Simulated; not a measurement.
# An interface of Al on Si, part 2 of 2

This session takes Si and sets out to strain Al to the base's plane, then build the interface, and read its line-up and energy.

DFT PBE, scalar-relativistic, plane waves, PAW. The steps go on from the part before.

## 5. Relaxing the stack

input.yaml reads:

```yaml
crystal:
  lattice:
    - [3.8677061084, 0.0, 0.0]
    - [0.0, 5.4697624338, 0.0]
    - [0.0, 0.0, 14.5322004552]
  atoms:
    - { symbol: Si, position: [-0.5, 0.0, 0.0344063517] }
    - { symbol: Si, position: [0.0, -0.25, 0.0344063517] }
    - { symbol: Si, position: [-1.0, -0.5, 0.1674800084] }
    - { symbol: Si, position: [-0.5, -0.75, 0.1674800084] }
    - { symbol: Si, position: [-1.5, -1.0, 0.3005536651] }
    - { symbol: Si, position: [-1.0, -1.25, 0.3005536651] }
    - { symbol: Si, position: [-2.0, -1.5, 0.4336273218] }
    - { symbol: Si, position: [-1.5, -1.75, 0.4336273218] }
    - { symbol: Al, position: [-1.5, -1.75, 0.5967134289] }
    - { symbol: Al, position: [-1.5, -2.25, 0.5967134289] }
    - { symbol: Al, position: [-2.0006130226, -1.4987462183, 0.6999435163] }
    - { symbol: Al, position: [-2.0006130226, -1.9987462183, 0.6999435163] }
    - { symbol: Al, position: [-2.5012260452, -1.2474924366, 0.8031736037] }
    - { symbol: Al, position: [-2.5012260452, -1.7474924367, 0.8031736037] }
    - { symbol: Al, position: [-3.0018390678, -0.996238655, 0.9064036911] }
    - { symbol: Al, position: [-3.0018390678, -1.496238655, 0.9064036911] }
    - { symbol: Al, position: [-3.5024520904, -0.7449848733, 1.0096337785] }
    - { symbol: Al, position: [-3.5024520904, -1.2449848733, 1.0096337785] }
basis:
  ecutwfc: 420
kpoints:
  mp_grid: { grid: [9, 7, 2] }
hamiltonian:
  xc: pbe
scf:
  occupations: { method: gaussian, width: 0.1 }
output:
  forces: true
  stress: true
  eigenvalues: true
  populations: true
  write_density: true
  write_potential: true
  elf: true
  volumetric_format: npy
relax:
  adjacent_minimum: "off"
  f_tol: 0.02
  max_steps: 70
  cell: { fix: [a, b, gamma, alpha, beta], stress_tol: 0.15 }
```

The run is started by

```
dft run input.yaml --threads 4 --pin off --max-ram 10240MiB --backend cpu --events-out ev --progress --plain --runs-dir out
```

The log of the run:

```text
Warning: RAYON_NUM_THREADS=4 ignored (pool sized by the plan → 4); use --threads N
Engine: dft, x86_64-unknown-linux-gnu
Pseudopotentials: kind: paw
Pseudopotential: Si, paw, valence charge 4, recommended cutoff 420 eV (normal), Si.paw
Pseudopotential: Al, paw, valence charge 3, recommended cutoff 420 eV (normal), Al.paw
Functional definition: PBE
  parameter kappa = 0.804
  parameter beta = 0.06672455060314922
  exchange = pbe_x(kappa = kappa, mu = beta*pi^2/3)
  correlation = pbe_c(beta = beta)
Crystal: 18 atoms, lattice volume = 307.435 Å³
Basis set: ecut = 420 eV, 6015 PW (Γ), exchange–correlation on 54×80×200 points (8 copies of the dense FFT grid, shifted against one another)
Bands: 49, of which v1, the nominal top of the filled ones, is band 31 counted from 1 (30 counted from 0)
Symmetry: 1 space group operations
Space group: P1 (ITA 1), of the structure as read, at distance tolerance 6.7e-5 Å
k-points: 64 of 126 (time reversal used)
Non-local potential: Si, projectors of the file, l = 0: 2, l = 1: 2, l = 2: 2
Non-local potential: Al, projectors of the file, l = 0: 2, l = 1: 2, l = 2: 1
PAW form: soft (Blöchl's): semilocal exchange-correlation on the pseudo side does not see the compensation charge
PAW one-centre angular grid: Si, 110 points (default); XC on 64 Gauss nodes
PAW one-centre angular grid: Al, 110 points (default); XC on 64 Gauss nodes
Initial density: superposition of atomic densities (neutral atoms: chi_scale 0, normalization atom), corrected by the library's trained network
Initial wavefunctions: pseudopotential atomic-orbital guess
Functional: x = pbe(κ = 0.804, μ = 0.2195149727645171), c = pbe(β = 0.06672455060314922)
SCF iter   1: F=—  HF=-10422.933523 eV  |F-HF|=—  |Δ(HF+E_count)|=         —  Δρ=1.02e-2  dr2=9.99e-1  ethr=1.77e-3  ⟨swp⟩=11.1  Hψ=21572  notcnv=0  defer=66
preconditioner: auto → Kerker (q_TF=auto, 2.089 Å⁻¹)  [metal: Δε(μ)=0.013 eV  Ē_g=7.512 eV  σ=0.100 eV  W_gap=0.07  n_scr=52 (ndim 8)  ℏωp=16.7 eV  f_vac=0.000  D(μ)=5.81/eV (n_scr^D=32)]
SCF iter   2: F=—  HF=-10422.824373 eV  |F-HF|=—  |Δ(HF+E_count)|=   1.09e-1  Δρ=5.63e-3  dr2=3.71e-1  ethr=1.61e-3  ⟨swp⟩=1.0  Hψ=3648  notcnv=0  defer=81
SCF iter   3: F=—  HF=-10422.780238 eV  |F-HF|=—  |Δ(HF+E_count)|=   4.41e-2  Δρ=1.09e-3  dr2=2.62e-2  ethr=5.98e-4  ⟨swp⟩=2.6  Hψ=3980  notcnv=0  defer=136
SCF iter   4: F=—  HF=-10422.779180 eV  |F-HF|=—  |Δ(HF+E_count)|=   1.06e-3  Δρ=4.48e-4  dr2=4.13e-3  ethr=4.23e-5  ⟨swp⟩=1.6  Hψ=3140  notcnv=0  defer=136
SCF iter   5: F=—  HF=-10422.778995 eV  |F-HF|=—  |Δ(HF+E_count)|=   1.85e-4  Δρ=1.11e-4  dr2=2.70e-4  ethr=6.66e-6  ⟨swp⟩=2.0  Hψ=3122  notcnv=0  defer=136
SCF iter   6: F=—  HF=-10422.778983 eV  |F-HF|=—  |Δ(HF+E_count)|=   1.12e-5  Δρ=4.54e-5  dr2=5.21e-5  ethr=4.36e-7  ⟨swp⟩=1.9  Hψ=3826  notcnv=0  defer=136
SCF iter   7: F=—  HF=-10422.778972 eV  |F-HF|=—  |Δ(HF+E_count)|=   1.16e-5  Δρ=1.38e-5  dr2=9.99e-7  ethr=8.40e-8  ⟨swp⟩=2.4  Hψ=5093  notcnv=0  defer=672
SCF iter   8: F=—  HF=-10422.778972 eV  |F-HF|=—  |Δ(HF+E_count)|=   3.99e-7  Δρ=3.75e-6  dr2=1.42e-7  ethr=1.61e-10  ⟨swp⟩=22.5  Hψ=31366  notcnv=0
SCF iter   9: F=-10422.778972 eV  HF=-10422.778972 eV  |F-HF|=6.41e-9  |Δ(HF+E_count)|=   4.85e-8  Δρ=1.20e-6  dr2=2.06e-8  ethr=1.61e-10  ⟨swp⟩=9.8  Hψ=18724  notcnv=0
SCF 1 converged in 9 iterations: F = -10422.778972 eV  dr2 = 2.06e-8
relax step   1: F+E_penalty+E_count = -10422.77897234 eV  Δ(F+E_penalty+E_count) = +0.000e0 eV  max|allowed force component| = 5.027e1 eV/Å  Δτ_max = 0.0000 Å  P = +34.195 GPa  Ω = 307.435 Å³  fix = [a, b, alpha, beta, gamma]  reactions: a +16.874, b +72.846 GPa; alpha +0.287, beta -0.050, gamma -0.036 GPa/rad  (9 SCF iters, dr2 threshold 1.00e-7 eV, accepted)
[... from here on, the SCF cycles and remarks between the steps are left out, and one step in 2 is shown ...]
relax step   2: F+E_penalty+E_count = -10438.86474936 eV  Δ(F+E_penalty+E_count) = -1.609e1 eV  max|allowed force component| = 2.671e1 eV/Å  Δτ_max = 0.1949 Å  P = +25.632 GPa  Ω = 308.471 Å³  energy of the carried Pulay correction = -3.191e-4 eV  fix = [a, b, alpha, beta, gamma]  reactions: a +16.252, b +49.199 GPa; alpha +0.194, beta -0.051, gamma +0.049 GPa/rad  (6 SCF iters, dr2 threshold 1.80e-6 eV, accepted)
relax step   4: F+E_penalty+E_count = -10451.53107645 eV  Δ(F+E_penalty+E_count) = -4.290e0 eV  max|allowed force component| = 6.448e0 eV/Å  Δτ_max = 0.1949 Å  P = +13.956 GPa  Ω = 314.497 Å³  energy of the carried Pulay correction = -2.153e-3 eV  fix = [a, b, alpha, beta, gamma]  reactions: a +9.334, b +23.440 GPa; alpha +0.815, beta -0.047, gamma +0.052 GPa/rad  (7 SCF iters, dr2 threshold 1.80e-6 eV, accepted)
relax step   6: F+E_penalty+E_count = -10456.39751273 eV  Δ(F+E_penalty+E_count) = -1.936e0 eV  max|allowed force component| = 2.767e0 eV/Å  Δτ_max = 0.1991 Å  P = +6.212 GPa  Ω = 324.966 Å³  energy of the carried Pulay correction = -5.257e-3 eV  fix = [a, b, alpha, beta, gamma]  reactions: a +4.743, b +9.414 GPa; alpha +0.917, beta -0.018, gamma +0.042 GPa/rad  (7 SCF iters, dr2 threshold 1.80e-6 eV, accepted)
relax step   8: F+E_penalty+E_count = -10458.45709424 eV  Δ(F+E_penalty+E_count) = -7.395e-1 eV  max|allowed force component| = 7.057e-1 eV/Å  Δτ_max = 0.1949 Å  P = +2.053 GPa  Ω = 333.585 Å³  energy of the carried Pulay correction = -7.737e-3 eV  fix = [a, b, alpha, beta, gamma]  reactions: a +1.023, b +4.334 GPa; alpha +0.961, beta -0.006, gamma +0.005 GPa/rad  (7 SCF iters, dr2 threshold 1.80e-6 eV, accepted)
relax step  10: F+E_penalty+E_count = -10458.87085649 eV  Δ(F+E_penalty+E_count) = -1.291e-1 eV  max|allowed force component| = 3.178e-2 eV/Å  Δτ_max = 0.2000 Å  P = +1.343 GPa  Ω = 338.499 Å³  energy of the carried Pulay correction = -9.121e-3 eV  fix = [a, b, alpha, beta, gamma]  reactions: a -0.004, b +3.874 GPa; alpha +0.338, beta -0.001, gamma -0.000 GPa/rad  (7 SCF iters, dr2 threshold 1.80e-6 eV, accepted)
relax step  12: F+E_penalty+E_count = -10458.89810395 eV  Δ(F+E_penalty+E_count) = -2.550e-2 eV  max|allowed force component| = 1.342e-2 eV/Å  Δτ_max = 0.0000 Å  P = +1.293 GPa  Ω = 338.993 Å³  fix = [a, b, alpha, beta, gamma]  reactions: a -0.117, b +3.766 GPa; alpha +0.301, beta +0.000, gamma -0.000 GPa/rad  stress off target by 2.31e-1 GPa on what of the cell is left free  SCF on the basis re-selected at this cell (its energy is not comparable with the rows above)  (5 SCF iters)
relax step  14: F+E_penalty+E_count = -10458.89921117 eV  Δ(F+E_penalty+E_count) = -2.565e-4 eV  max|allowed force component| = 7.039e-3 eV/Å  Δτ_max = 0.0000 Å  P = +1.055 GPa  Ω = 340.058 Å³  fix = [a, b, alpha, beta, gamma]  reactions: a -0.365, b +3.500 GPa; alpha +0.265, beta +0.000, gamma -0.000 GPa/rad  stress off target by 3.02e-2 GPa on what of the cell is left free  SCF on the basis re-selected at this cell (its energy is not comparable with the rows above)  (5 SCF iters)
[... 1 line left out ...]
SCF converged after 5 iterations
Free energy (F): -10458.899211 eV
Harris-Foulkes:  -10458.899211 eV  (|F-HF|=2.31e-10)
Internal energy: -10458.860692 eV  (E = F + TS)
E sigma→0 (E₀):  -10458.879952 eV
Entropy (-TS):   -0.038519 eV (-2.140 meV/atom)
Fermi energy:    6.628269 eV
--- Per-component energies (eV) ---
  E_band       = 118.960709
  E_kinetic    = 545.630370
  E_local      = -202.884371  (includes V_loc(G=0)·N_el)
  E_nonlocal   = 312.176616
  E_hartree    = 89.923028
  E_xc         = -835.971298
  E_vxc        = -659.575132  (∫ρ·V_xc dr)
  E_paw        = -8775.447948  (= ΣΔE_a)
  E_vpaw       = -56.232834  (= ΣTr[D̂ρ^β])
  E_aug_tail   = 0.000030  (compensation charges beyond the density's cutoff)
  E_ewald      = -1592.287118
  E_smearing   = -0.038519  (= −TS)
  E_closure    = 0.000000  (closes the sum)
  Σ components = -10458.899211   (vs F -10458.899211, Δ=0.00e0)
--- Forces (eV/Å), atoms counted from 1 ---
  atom   1  Si    -0.00001209     0.00694354    -0.00056074
  atom   2  Si    -0.00002842     0.00022400     0.00530046
  atom   3  Si     0.00003484     0.00119925     0.00267477
  atom   4  Si    -0.00004172    -0.00229157     0.00157403
  atom   5  Si    -0.00003544     0.00278444    -0.00215181
  atom   6  Si     0.00000533    -0.00155678    -0.00254478
  atom   7  Si    -0.00002332     0.00050619    -0.00443782
  atom   8  Si    -0.00001738    -0.00703892     0.00025903
  atom   9  Al    -0.00003328     0.00276673     0.00190440
  atom  10  Al     0.00012086    -0.00376556     0.00154923
  atom  11  Al    -0.00002499    -0.00146940    -0.00346461
  atom  12  Al    -0.00002967     0.00344801     0.00242305
  atom  13  Al     0.00011225    -0.00022224    -0.00105015
  atom  14  Al    -0.00009248    -0.00080571    -0.00013564
  atom  15  Al    -0.00001218     0.00106271     0.00345008
  atom  16  Al     0.00004543    -0.00381901    -0.00248527
  atom  17  Al    -0.00007455    -0.00364208    -0.00143984
  atom  18  Al     0.00010556     0.00567672    -0.00087253
  max |Σ_I F_I| component: 8.12e-6 eV/Å
--- Stress (GPa, compression-positive) ---
       -0.365300       0.000013      -0.000026
        0.000013       3.500426      -0.265399
       -0.000026      -0.265399       0.030248
  P = ⅓ Tr σ = 1.0551 GPa (10.551 kbar)
--- Band table (eV; the first three rows and the last of 64) ---
[... 4 lines left out ...]
--- Relaxed structure (12 steps of the walk, 12 accepted, 2 SCFs on fresh bases) ---
  F+E_penalty+E_count = -10458.89921117 eV   max|allowed force component| = 7.039e-3 eV/Å   (the final SCF, on the basis selected at the relaxed cell)
  cell:  # Å, volume = 340.0576 Å³
    - [3.8677061084, 1.2078371318591812e-113, 7.035907979590631e-114]
    - [1.7081396530216484e-113, 5.4697624338, -2.926916758875297e-112]
    - [2.643614128842124e-113, -7.776305016982272e-112, 16.074245523409136]
  atoms:
    - { symbol: Si, position: [-0.5006503924191655, 0.06561673937122009, 0.09710305375216251] }
    - { symbol: Si, position: [-0.0006530227549131762, -0.19860844149207513, 0.0871387033051381] }
    - { symbol: Si, position: [-1.000645199939402, -0.42928446962848066, 0.21169727346241635] }
    - { symbol: Si, position: [-0.5006438099029377, -0.6751222804557054, 0.21401160535374308] }
    - { symbol: Si, position: [-1.5006419633154393, -0.933340110678455, 0.33086901813036335] }
    - { symbol: Si, position: [-1.0006429961669707, -1.1791660101989128, 0.3331481339752842] }
    - { symbol: Si, position: [-2.000652460832426, -1.4098481655375634, 0.457699942703945] }
    - { symbol: Si, position: [-1.5006495534429216, -1.6740642334893727, 0.4477721810964918] }
    - { symbol: Al, position: [-1.5007005177135169, -1.8238258966755536, 0.5939504056036021] }
    - { symbol: Al, position: [-1.5007220413363638, -2.3133228905684375, 0.5766748502488264] }
    - { symbol: Al, position: [-2.000707471617034, -1.5539267197801474, 0.6797211048739833] }
    - { symbol: Al, position: [-2.0007045146068427, -2.062707845854785, 0.6808145526924747] }
    - { symbol: Al, position: [-2.500711475339622, -1.3040764542197167, 0.7724676839132203] }
    - { symbol: Al, position: [-2.500698851712651, -1.8040631929098325, 0.7724441206855167] }
    - { symbol: Al, position: [-3.000707985365678, -1.0542457221347008, 0.8651671944525569] }
    - { symbol: Al, position: [-3.0007077891483385, -1.5455093458858626, 0.8640820881757189] }
    - { symbol: Al, position: [-3.5006995627179065, -0.7844294243530099, 0.95094512960552] }
    - { symbol: Al, position: [-3.500720843667868, -1.2949999020086067, 0.968163688969036] }
--- Löwdin populations: 18 sites ---
  site symbol       q [e]
     0     Si      3.9857
     1     Si      4.0336
     2     Si      3.9447
     3     Si      3.9545
     4     Si      3.9545
     5     Si      3.9447
     6     Si      4.0336
     7     Si      3.9857
     8     Al      2.9660
     9     Al      2.8778
    10     Al      2.9592
    11     Al      2.9562
    12     Al      2.9507
    13     Al      2.9465
    14     Al      2.9592
    15     Al      2.9562
    16     Al      2.9658
    17     Al      2.8779
  spilling = 0.012056 (of n_electrons = 62.000000)
```

Wall time 7.9 min (4 threads of AMD EPYC 7R43 (Zen 3), shared host); peak memory 1.3 GiB.

The steps of the relaxation:

| step | E - E(step 1) (eV/cell) | largest force component (eV/Å) | pressure (GPa) | volume (Å³) |
| --- | --- | --- | --- | --- |
| 1 | 0.0000 | 50.2691 | 34.20 | 307.43 |
| 2 | -16.0858 | 26.7064 | 25.63 | 308.47 |
| 3 | -24.4619 | 9.7352 | 18.81 | 310.97 |
| 4 | -28.7521 | 6.4485 | 13.96 | 314.50 |
| 5 | -31.6830 | 3.5789 | 9.92 | 318.85 |
| 6 | -33.6185 | 2.7672 | 6.21 | 324.97 |
| 7 | -34.9386 | 1.4279 | 3.65 | 329.10 |
| 8 | -35.6781 | 0.7057 | 2.05 | 333.58 |
| 9 | -35.9628 | 0.3553 | 1.92 | 335.41 |
| 10 | -36.0919 | 0.0318 | 1.34 | 338.50 |
| 11 | -36.0936 | 0.0136 | 1.20 | 338.99 |
| 12 | -36.1191 | 0.0134 | 1.29 | 338.99 |
| 13 | -36.1200 | 0.0070 | 1.05 | 340.06 |
| 14 | -36.1202 | 0.0070 | 1.06 | 340.06 |

Step 1 is the start. Steps 12, 14 each repeat the geometry before them on a plane-wave basis chosen anew, so the energy can jump there without any move.

|  | before | after | change |
| --- | --- | --- | --- |
| a (Å) | 3.868 | 3.868 | 0.0 % |
| b (Å) | 5.470 | 5.470 | 0.0 % |
| c (Å) | 14.532 | 16.074 | +10.6 % |
| volume (Å³/atom) | 17.08 | 18.89 | +10.6 % |
| shortest distance (Å) | 1.388 | 2.350 | +69.4 % |
| space group (0.01 Å) | P1 | P2/m | changed |

Plane-averaged electrostatic potential energy of an electron across the stack, counted from the Fermi level:

z (Å), V (eV) and a bar:
```
     0.00      -1.96 #######################
     0.30      -0.20 #############################
     0.60      -0.25 #############################
     0.89      -3.20 ###################
     1.19      -7.15 ######
     1.49      -8.81 
     1.79      -7.02 ######
     2.38      -0.64 ############################
     2.68      -1.50 #########################
     2.98      -5.32 ############
     3.27      -8.47 #
     3.57      -8.45 ##
     3.87      -5.31 ############
     4.17      -1.56 ########################
     4.47      -0.82 ###########################
     4.76      -3.57 ##################
     5.06      -7.42 #####
     5.36      -8.91 
     5.66      -6.93 #######
     6.25      -0.58 ############################
     6.55      -1.70 ########################
     6.85      -5.47 ###########
     7.14      -8.46 ##
     7.44      -8.26 ##
     7.74      -4.97 #############
     8.04      -1.15 ##########################
     8.33       0.09 ##############################
     8.63      -1.12 ##########################
     8.93      -2.97 ####################
     9.23      -3.91 #################
     9.53      -4.33 ###############
    10.12      -4.85 ##############
    10.42      -5.01 #############
    10.72      -4.65 ##############
    11.01      -4.61 ##############
    11.31      -5.05 #############
    11.61      -5.42 ############
    11.91      -5.23 ############
    12.20      -4.72 ##############
    12.50      -4.59 ##############
    12.80      -5.02 #############
    13.10      -5.42 ############
    13.40      -5.25 ############
    13.99      -4.57 ##############
    14.29      -4.88 #############
    14.59      -5.00 #############
    14.88      -4.70 ##############
    15.18      -4.49 ###############
    15.48      -4.10 ################
    15.78      -3.49 ##################
```

Per atom:

```tsv
atom	Löwdin electrons
Si1	3.99
Si2	4.03
Si3	3.94
Si4	3.95
Si5	3.95
Si6	3.94
Si7	4.03
Si8	3.99
Al9	2.97
Al10	2.88
Al11	2.96
Al12	2.96
Al13	2.95
Al14	2.95
Al15	2.96
Al16	2.96
Al17	2.97
Al18	2.88
```

The Löwdin counts miss 0.75 of the 62 electrons, which the atomic orbitals do not span, so they are no charges.

Density in a lattice plane of the grid's cell (edges 5.47 and 16.07 Å, at 0.499 of the third edge), which holds Si and Al.

Ten even steps from '0' (0.03 e/Å³) to '9' (0.54 e/Å³):
```
31044113
23332222
23321221
32133213
31133113
23322222
23322222
40133114
23433113
03863210
04315100
37952000
34610004
47720003
26953000
15425100
59941001
22510015
69400123
35322213
```
Columns run along the first of these edges and rows up along the second, over one cell in 8 and 20 even steps from the bottom left corner. Atoms in the plane (fractional): Si at (0.07, 0.10), Si at (0.32, 0.21), Si at (0.07, 0.33), Si at (0.33, 0.45), Al at (0.18, 0.59), Al at (0.69, 0.58), Al at (0.70, 0.77), Al at (0.20, 0.77), Al at (0.22, 0.95), Al at (0.71, 0.97).

ELF in the same plane.

Values, 12 rows by 6 columns:
```
0.56 0.13 0.42 0.58 0.36 0.59
0.35 0.56 0.45 0.36 0.49 0.43
0.62 0.06 0.43 0.63 0.06 0.46
0.30 0.55 0.38 0.25 0.39 0.24
0.80 0.22 0.53 0.69 0.31 0.69
0.26 0.91 0.76 0.37 0.39 0.32
0.41 0.90 0.40 0.60 0.08 0.05
0.26 0.38 0.42 0.04 0.04 0.52
0.42 0.91 0.43 0.53 0.07 0.06
0.56 0.92 0.63 0.43 0.05 0.14
0.23 0.55 0.44 0.04 0.11 0.43
0.52 0.88 0.59 0.74 0.09 0.36
```
Columns run along the first of these edges and rows up along the second, over one cell in 6 and 12 even steps from the bottom left corner. Atoms in the plane (fractional): Si at (0.07, 0.10), Si at (0.32, 0.21), Si at (0.07, 0.33), Si at (0.33, 0.45), Al at (0.18, 0.59), Al at (0.69, 0.58), Al at (0.70, 0.77), Al at (0.20, 0.77), Al at (0.22, 0.95), Al at (0.71, 0.97).

Both are smooth fields of the valence electrons: close to the nuclei they are not physical.

The highest ELF values outside the cores: 0.95 on the Al–Si line, 1.2 Å from Al; 0.95 on the Si–Si line, 1.1 Å from Si; 0.87 on the Si–Al line, 1.0 Å from Si.

The plane's vectors are held, so a pressure remains.

## 6. Line-up and energies

Each bulk's band edges, known against its own mean potential, are placed by the mean potential in the middle of its layer.

```tsv
quantity	value
distance across the interface (one of the two)	1.91 Å
slope of the mean potential in base and film	0.000, -0.001 eV/Å
barrier for holes, Fermi level over the valence top	0.19 eV
barrier for electrons, conduction bottom over the Fermi level	0.42 eV
excess energy, both interfaces	1.82 J/m²
```

## 7. Results

The summary covers parts 1 to 2.

| quantity | value |
| --- | --- |
| strain of the film in the plane (xx, yy) | -4.3 %, -4.3 % |
| strain energy of the film | 19 meV/atom |
| barrier for holes, Fermi level over the valence top (shift (0, 0)) | 0.19 eV |
| barrier for electrons, conduction bottom over the Fermi level (shift (0, 0)) | 0.42 eV |
| excess energy, both interfaces (shift (0, 0)) | 1.82 J/m² |

What this shows: The Fermi level sits 0.19 eV over the valence top and 0.42 eV under the conduction bottom, so the barrier is lower for holes; the small semilocal gap lowers their sum. Against the base's bulk and the strained film's bulk the cell costs 1.82 J/m² for its two interfaces.
